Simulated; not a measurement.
# Sr2SO: the effect of target pressure

Crystal: Sr2SO.

```
Sr S O
1.0
     4.04324    0.00000    0.00000
     0.00000    4.04324    0.00000
     0.00000    0.00000    5.71800
Sr S O
2 1 1
Cartesian
  2.0216 2.0216 2.8590
  0.0000 0.0000 0.0000
  0.0000 0.0000 2.8590
  2.0216 2.0216 0.0000
```

The cell comes from a database or a generator and needn't be the stable form of this composition.

Alike in all runs:

| Item | Value |
| --- | --- |
| Program | unnamed code |
| Task | relaxation of cell and atoms |
| Functional | PBE |
| Potentials or basis | built-in PAW |
| Cutoff | 420 eV (not typed: the program's choice for these potentials) |
| k mesh | 7 × 7 × 5 |
| Occupations | fermi-dirac, width 0.05 eV |
| Spin | no spin polarisation |

Each run relaxes the cell or the atoms first.

| target pressure | relaxed volume (Å³/atom) | gap on the mesh (eV) |
| --- | --- | --- |
| 0 GPa | 23.29 | 2.21 |
| 2 GPa | 22.55 | 2.18 |
| 5 GPa | 21.64 | 2.14 |
| 10 GPa | ? | ? |
| 20 GPa | 18.76 | 1.92 |
| 30 GPa | 17.57 | 1.71 |

Task: What does the run with target pressure 10 GPa give?

Result: Relaxed volume 20.45 Å³/atom; gap on the mesh 2.07 eV.

Worked out: In Murnaghan's law V^(-B') rises as a straight line in P. The other rows fit best with B' = 3.8, V0 = 23.28 Å³/atom and B0 = 60 GPa, which gives 20.45 Å³/atom at 10 GPa, against the run's 20.45. A parabola through the other rows of the gap on the mesh, of slope -0.0144 eV per GPa there, gives 2.08 eV, against the run's 2.07.

Caveats: odd divisions of the mesh miss points on the zone boundary, where band edges often lie, so the gap on the mesh can be too wide; the plane-wave basis is chosen anew once the cell has moved, so the energies of steps on either side of that aren't comparable; the volume moved by over 15 % (some runs).

A k mesh can miss the band edges.

Cost: 6 timed runs behind this (PBE cell relaxation; inputs of 4 atoms) took 8.8 to 18 s of wall time each (median 17 s), on 2 threads of Arm Neoverse V1. Launch command: `dft run input.yaml --threads 2 --pin off --max-ram 5632MiB --backend cpu --events-out ev --progress --plain --runs-dir out`. The hosts were shared, so the times are rough. The program was a development build.
